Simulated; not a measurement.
**C3H9InO: Born-Oppenheimer dynamics**

Aim: follow C3H9InO for 30 steps with a Nosé-Hoover thermostat (700 K) and see how far bonds stretch and how energy moves between motion and potential.

Program: an electronic-structure code, Gaussian basis. Level of theory: revPBE/def2-SVP with D3(BJ) dispersion. These are calculated values, not measurements.

## Step 1: Structure used throughout

The geometry comes from an earlier relaxation with PBE0-D4 in a triple-zeta def2 set; it is a stationary point, not always the lowest conformer. In takes the def2 core potential; no spin-orbit term is included.

SMILES `C[O][In]([CH3])[CH3]`, 14 atoms, charge 0, spin multiplicity 1.

Atoms are counted from 1 here; the program's logs count them from 0.

Bond lengths: C1–O2 1.393 Å, C1–H6 1.099 Å, C1–H7 1.102 Å, C1–H8 1.099 Å, O2–In3 2.005 Å, In3–C4 2.144 Å, In3–C5 2.135 Å, C4–H9 1.090 Å, C4–H10 1.091 Å, C4–H11 1.091 Å, C5–H12 1.090 Å, C5–H13 1.091 Å, C5–H14 1.091 Å. Angles: O2–C1–H6 110.8°, O2–C1–H7 113.9°, O2–C1–H8 110.8°, H6–C1–H7 107.0°, H6–C1–H8 107.1°, H7–C1–H8 107.0°, C1–O2–In3 124.6°, O2–In3–C4 111.8°, O2–In3–C5 108.5°, C4–In3–C5 139.7°, In3–C4–H9 111.5°, In3–C4–H10 109.5°, In3–C4–H11 109.4°, H9–C4–H10 109.1°, H9–C4–H11 109.1°, H10–C4–H11 108.2°, In3–C5–H12 108.4°, In3–C5–H13 110.7° and more.

## Step 2: Dynamics

Contents of in.yaml:

```yaml
crystal:
  periodic: [false, false, false]
  atoms:
    - {symbol: C, position_ang: [-1.733228, 0.939028, 1.363983]}
    - {symbol: O, position_ang: [-0.694698, 0.010107, 1.366944]}
    - {symbol: In, position_ang: [0.502904, -0.361946, -0.197233]}
    - {symbol: C, position_ang: [-0.006088, 0.844250, -1.894942]}
    - {symbol: C, position_ang: [1.909209, -1.864236, 0.370168]}
    - {symbol: H, position_ang: [-1.574191, 1.703872, 2.137204]}
    - {symbol: H, position_ang: [-1.854402, 1.470498, 0.406146]}
    - {symbol: H, position_ang: [-2.693194, 0.450819, 1.583631]}
    - {symbol: H, position_ang: [0.634050, 0.622333, -2.748212]}
    - {symbol: H, position_ang: [-1.045971, 0.662354, -2.171387]}
    - {symbol: H, position_ang: [0.098241, 1.899157, -1.635537]}
    - {symbol: H, position_ang: [1.700392, -2.161133, 1.397535]}
    - {symbol: H, position_ang: [1.828586, -2.734507, -0.282639]}
    - {symbol: H, position_ang: [2.928371, -1.480588, 0.304330]}
basis:
  gaussian: {orbitals: def2-SVP}
hamiltonian: {xc: {name: revPBE}, dispersion: d3bj}
md: {timestep: 1 fs, n_steps: 30, ensemble: nvt_nose_hoover, temperature: 700, initial_velocities: maxwell_boltzmann, seed: 78}
```

Launch:

```sh
$ dft run in.yaml --threads 4 --pin off --events-out ev --progress --plain --max-ram 10444MiB
```

Output:

```text
Functional definition: revPBE
  name "revPBE"
  cite "Zhang & Yang, Phys. Rev. Lett. 80, 890 (1998) doi:10.1103/PhysRevLett.80.890"
  cite "Perdew, Burke & Ernzerhof, Phys. Rev. Lett. 77, 3865 (1996) doi:10.1103/PhysRevLett.77.3865"
  parameter kappa = 1.245
  parameter beta = 0.06672455060314922
  exchange = pbe_x(kappa = kappa, mu = beta*pi^2/3)
  correlation = pbe_c(beta = beta)
1455 factors; their error is unknown
mean field evaluation 1: about -10452.8611 eV, gradient 9.3e1 eV
mean field evaluation 2: about -10368.3666 eV, gradient 1.9e2 eV
mean field evaluation 4: about -10473.9433 eV, gradient 7.0e0 eV
mean field evaluation 8: about -10474.1376 eV, gradient 1.5e-1 eV
mean field evaluation 16: about -10474.0966 eV, gradient 8.3e-4 eV
mean field -10474.09661602 eV, -384.9159510410 hartree, gradient 3.4e-5 eV, S^2 0.000000; 0 other end points of the search recorded, 0 dependent functions left out
the calculation of the forces begins
reference -10474.09667663 eV, -384.9159532685 hartree; 28, 28 occupied and 99, 99 virtual orbitals, 1455 factors
md step     0: t =     0.00 fs  T =   700.0 K  F+E_penalty+E_count = -10474.69026762 eV  E_kin = 1.085784 eV  conserved = -10473.60448363 eV  (29 SCF iters)
these checks for a lower state are left out or cut short: starts, cluster_reference, orbital_swaps, neighbouring_geometries, increment
1455 factors; their error is unknown
mean field -10473.94342228 eV, -384.9103212748 hartree, gradient 2.3e-5 eV, S^2 0.000000; 0 other end points of the search recorded, 0 dependent functions left out
the calculation of the forces begins
reference -10473.94348293 eV, -384.9103235038 hartree; 28, 28 occupied and 99, 99 virtual orbitals, 1455 factors
md step     1: t =     1.00 fs  T =   608.7 K  F+E_penalty+E_count = -10474.53667414 eV  E_kin = 0.944206 eV  conserved = -10473.59247134 eV  (30 SCF iters, 3 dispersion substeps)
these checks for a lower state are left out or cut short: starts, cluster_reference, orbital_swaps, neighbouring_geometries, increment
1455 factors; their error is unknown
mean field evaluation 32: about -10473.6868 eV, gradient 2.5e-5 eV
mean field -10473.68678733 eV, -384.9008901143 hartree, gradient 2.5e-5 eV, S^2 0.000000; 0 other end points of the search recorded, 0 dependent functions left out
the calculation of the forces begins
reference -10473.68684801 eV, -384.9008923443 hartree; 28, 28 occupied and 99, 99 virtual orbitals, 1455 factors
md step     2: t =     2.00 fs  T =   455.0 K  F+E_penalty+E_count = -10474.27930129 eV  E_kin = 0.705698 eV  conserved = -10473.57363105 eV  (30 SCF iters, 3 dispersion substeps)
[... from here on, the SCF cycles and remarks between the steps are left out ...]
md step     3: t =     3.00 fs  T =   387.0 K  F+E_penalty+E_count = -10474.17879287 eV  E_kin = 0.600339 eV  conserved = -10473.57854484 eV  (30 SCF iters, 3 dispersion substeps)
md step     4: t =     4.00 fs  T =   384.9 K  F+E_penalty+E_count = -10474.18472035 eV  E_kin = 0.597056 eV  conserved = -10473.58786604 eV  (31 SCF iters, 3 dispersion substeps)
md step     5: t =     5.00 fs  T =   365.5 K  F+E_penalty+E_count = -10474.15402227 eV  E_kin = 0.566872 eV  conserved = -10473.58751331 eV  (30 SCF iters, 3 dispersion substeps)
md step     6: t =     6.00 fs  T =   311.9 K  F+E_penalty+E_count = -10474.06873985 eV  E_kin = 0.483732 eV  conserved = -10473.58556596 eV  (30 SCF iters, 3 dispersion substeps)
md step     7: t =     7.00 fs  T =   243.3 K  F+E_penalty+E_count = -10473.95877543 eV  E_kin = 0.377316 eV  conserved = -10473.58222454 eV  (31 SCF iters, 3 dispersion substeps)
md step     8: t =     8.00 fs  T =   204.4 K  F+E_penalty+E_count = -10473.89023436 eV  E_kin = 0.317014 eV  conserved = -10473.57419784 eV  (31 SCF iters, 3 dispersion substeps)
md step     9: t =     9.00 fs  T =   264.5 K  F+E_penalty+E_count = -10473.98263680 eV  E_kin = 0.410196 eV  conserved = -10473.57369352 eV  (32 SCF iters, 3 dispersion substeps)
md step    10: t =    10.00 fs  T =   414.6 K  F+E_penalty+E_count = -10474.23164302 eV  E_kin = 0.643018 eV  conserved = -10473.59034177 eV  (32 SCF iters, 3 dispersion substeps)
md step    11: t =    11.00 fs  T =   515.8 K  F+E_penalty+E_count = -10474.40040888 eV  E_kin = 0.800119 eV  conserved = -10473.60270042 eV  (31 SCF iters, 3 dispersion substeps)
md step    12: t =    12.00 fs  T =   472.5 K  F+E_penalty+E_count = -10474.32059810 eV  E_kin = 0.732910 eV  conserved = -10473.59087843 eV  (31 SCF iters, 3 dispersion substeps)
md step    13: t =    13.00 fs  T =   384.0 K  F+E_penalty+E_count = -10474.16466955 eV  E_kin = 0.595700 eV  conserved = -10473.57288043 eV  (31 SCF iters, 3 dispersion substeps)
md step    14: t =    14.00 fs  T =   387.9 K  F+E_penalty+E_count = -10474.17707349 eV  E_kin = 0.601647 eV  conserved = -10473.58004055 eV  (32 SCF iters, 3 dispersion substeps)
md step    15: t =    15.00 fs  T =   442.6 K  F+E_penalty+E_count = -10474.27201663 eV  E_kin = 0.686468 eV  conserved = -10473.59097813 eV  (31 SCF iters, 3 dispersion substeps)
md step    16: t =    16.00 fs  T =   448.8 K  F+E_penalty+E_count = -10474.27994586 eV  E_kin = 0.696188 eV  conserved = -10473.59011376 eV  (32 SCF iters, 3 dispersion substeps)
md step    17: t =    17.00 fs  T =   393.5 K  F+E_penalty+E_count = -10474.18915680 eV  E_kin = 0.610309 eV  conserved = -10473.58612910 eV  (31 SCF iters, 3 dispersion substeps)
md step    18: t =    18.00 fs  T =   313.9 K  F+E_penalty+E_count = -10474.05970182 eV  E_kin = 0.486962 eV  conserved = -10473.58084631 eV  (30 SCF iters, 3 dispersion substeps)
md step    19: t =    19.00 fs  T =   269.6 K  F+E_penalty+E_count = -10473.98308850 eV  E_kin = 0.418128 eV  conserved = -10473.57379909 eV  (32 SCF iters, 3 dispersion substeps)
md step    20: t =    20.00 fs  T =   320.5 K  F+E_penalty+E_count = -10474.06290057 eV  E_kin = 0.497193 eV  conserved = -10473.57534425 eV  (32 SCF iters, 3 dispersion substeps)
md step    21: t =    21.00 fs  T =   444.7 K  F+E_penalty+E_count = -10474.26885611 eV  E_kin = 0.689800 eV  conserved = -10473.58979336 eV  (30 SCF iters, 3 dispersion substeps)
md step    22: t =    22.00 fs  T =   520.5 K  F+E_penalty+E_count = -10474.39457734 eV  E_kin = 0.807312 eV  conserved = -10473.59944805 eV  (30 SCF iters, 3 dispersion substeps)
md step    23: t =    23.00 fs  T =   476.5 K  F+E_penalty+E_count = -10474.31331112 eV  E_kin = 0.739082 eV  conserved = -10473.58794891 eV  (30 SCF iters, 3 dispersion substeps)
md step    24: t =    24.00 fs  T =   414.0 K  F+E_penalty+E_count = -10474.19856783 eV  E_kin = 0.642175 eV  conserved = -10473.57153295 eV  (32 SCF iters, 3 dispersion substeps)
md step    25: t =    25.00 fs  T =   456.1 K  F+E_penalty+E_count = -10474.27162646 eV  E_kin = 0.707505 eV  conserved = -10473.58070684 eV  (31 SCF iters, 3 dispersion substeps)
md step    26: t =    26.00 fs  T =   543.8 K  F+E_penalty+E_count = -10474.41772078 eV  E_kin = 0.843558 eV  conserved = -10473.59246483 eV  (32 SCF iters, 3 dispersion substeps)
md step    27: t =    27.00 fs  T =   568.6 K  F+E_penalty+E_count = -10474.45335302 eV  E_kin = 0.882036 eV  conserved = -10473.59157370 eV  (32 SCF iters, 3 dispersion substeps)
md step    28: t =    28.00 fs  T =   518.2 K  F+E_penalty+E_count = -10474.36800292 eV  E_kin = 0.803715 eV  conserved = -10473.58649089 eV  (31 SCF iters, 3 dispersion substeps)
md step    29: t =    29.00 fs  T =   438.7 K  F+E_penalty+E_count = -10474.23707224 eV  E_kin = 0.680466 eV  conserved = -10473.58056632 eV  (32 SCF iters, 3 dispersion substeps)
these checks for a lower state are left out or cut short: starts, cluster_reference, orbital_swaps, neighbouring_geometries, increment
1455 factors; their error is unknown
mean field -10473.59623132 eV, -384.8975622426 hartree, gradient 1.4e-5 eV, S^2 0.000000; 0 other end points of the search recorded, 0 dependent functions left out
the calculation of the forces begins
reference -10473.59629262 eV, -384.8975644952 hartree; 28, 28 occupied and 99, 99 virtual orbitals, 1455 factors
1455 factors; their error is unknown
mean field evaluation 256: about -10473.2797 eV, gradient 9.7e0 eV
mean field -10473.59623132 eV, -384.8975622426 hartree, gradient 1.5e-5 eV, S^2 0.000000; 1 other end points of the search recorded, 0 dependent functions left out
the calculation of the forces begins
reference -10473.59629262 eV, -384.8975644952 hartree; 28, 28 occupied and 99, 99 virtual orbitals, 1455 factors
md step    30: t =    30.00 fs  T =   391.4 K  F+E_penalty+E_count = -10474.15724193 eV  E_kin = 0.607037 eV  conserved = -10473.57573979 eV  (30 SCF iters, 3 dispersion substeps)
Total energy: -10474.15730323 eV, -384.9181812548 hartree
Atom 0 at    -1.808655     0.943197     1.585895 Å, force    -0.568087    -0.640678    -0.879511 eV/Å
Atom 1 at    -0.757211     0.014407     1.427138 Å, force     0.576282     0.054646    -0.517203 eV/Å
Atom 2 at     0.504560    -0.351874    -0.221047 Å, force    -0.051353    -0.026344     0.154015 eV/Å
Atom 3 at     0.104327     0.807552    -2.060656 Å, force     0.229154    -2.488204    -2.511068 eV/Å
Atom 4 at     1.929140    -1.906418     0.411247 Å, force     1.044510     2.057770     0.140987 eV/Å
Atom 5 at    -1.671269     1.492853     2.554712 Å, force    -0.213841     0.027504    -0.213569 eV/Å
Atom 6 at    -1.894764     1.721333     0.722128 Å, force    -0.073112    -0.752144     0.974474 eV/Å
Atom 7 at    -2.798304     0.322715     1.636502 Å, force     0.840104     1.115902    -0.012730 eV/Å
Atom 8 at     0.766420     0.554328    -3.060956 Å, force    -1.283889     0.361895     2.414339 eV/Å
Atom 9 at    -0.977065     0.541593    -2.317390 Å, force     0.873945     0.575370     0.174584 eV/Å
Atom 10 at     0.240427     1.835232    -1.823888 Å, force    -0.077571     1.619004     0.236178 eV/Å
Atom 11 at     1.677513    -2.043935     1.431329 Å, force    -0.889712    -0.584525     1.736009 eV/Å
Atom 12 at     1.853718    -2.837618    -0.114627 Å, force     0.212409    -0.885851    -0.756616 eV/Å
Atom 13 at     2.974357    -1.478964     0.561306 Å, force    -0.618838    -0.434343    -0.939888 eV/Å
Dipole moment:     0.170946     0.038707    -0.356131 e Å
```

Run time: 19 s. Hardware: 4 threads of AMD EPYC 9R45, shared host.

## Step 3: The trajectory

Every 2 steps, with energies from the start:

| time (fs) | T (K) | potential (meV) | conserved (meV) | C4–H9 (Å) |
| --- | --- | --- | --- | --- |
| 0.0 | 700 | 0.0 | 0.00 | 1.090 |
| 2.0 | 455 | 411.0 | 30.85 | 1.015 |
| 4.0 | 385 | 505.5 | 16.62 | 1.082 |
| 6.0 | 312 | 621.5 | 18.92 | 1.191 |
| 8.0 | 204 | 800.0 | 30.29 | 1.221 |
| 10.0 | 415 | 458.6 | 14.14 | 1.149 |
| 12.0 | 473 | 369.7 | 13.61 | 1.035 |
| 14.0 | 388 | 513.2 | 24.44 | 1.029 |
| 16.0 | 449 | 410.3 | 14.37 | 1.141 |
| 18.0 | 314 | 630.6 | 23.64 | 1.221 |
| 20.0 | 321 | 627.4 | 29.14 | 1.198 |
| 22.0 | 520 | 295.7 | 5.04 | 1.088 |
| 24.0 | 414 | 491.7 | 32.95 | 1.010 |
| 26.0 | 544 | 272.5 | 12.02 | 1.083 |
| 28.0 | 518 | 322.3 | 17.99 | 1.197 |
| 30.0 | 391 | 533.0 | 28.74 | 1.226 |

Positions (Å) and forces (eV/Å) at 30.0 fs:

```xyz
14

C    -1.809    0.943    1.586   -0.568   -0.641   -0.880
O    -0.757    0.014    1.427    0.576    0.055   -0.517
In    0.505   -0.352   -0.221   -0.051   -0.026    0.154
C     0.104    0.808   -2.061    0.229   -2.488   -2.511
C     1.929   -1.906    0.411    1.045    2.058    0.141
H    -1.671    1.493    2.555   -0.214    0.028   -0.214
H    -1.895    1.721    0.722   -0.073   -0.752    0.974
H    -2.798    0.323    1.637    0.840    1.116   -0.013
H     0.766    0.554   -3.061   -1.284    0.362    2.414
H    -0.977    0.542   -2.317    0.874    0.575    0.175
H     0.240    1.835   -1.824   -0.078    1.619    0.236
H     1.678   -2.044    1.431   -0.890   -0.585    1.736
H     1.854   -2.838   -0.115    0.212   -0.886   -0.757
H     2.974   -1.479    0.561   -0.619   -0.434   -0.940
```

## Step 4: What came out

```
                              quantity                          value
                                length             30 steps of 1.0 fs
     temperature, first and last frame                     700, 391 K
              temperature, second half  mean 435 K, from 270 to 569 K
                swing of the potential                        800 meV
largest change of the conserved energy                      32.95 meV
                        range of C4–H9               1.010 to 1.226 Å
```

From 700 K at the start the temperature swings between 204 and 700 K: with 14 atoms it has no steady value yet; energy flows between kinetic and potential parts, and any thermostat adds or takes heat. The conserved energy moves by 32.95 meV, 4.1 % of the potential's swing. C4–H9 swings most, by 0.22 Å; no bond breaks. A run of 30 fs gives no averages.
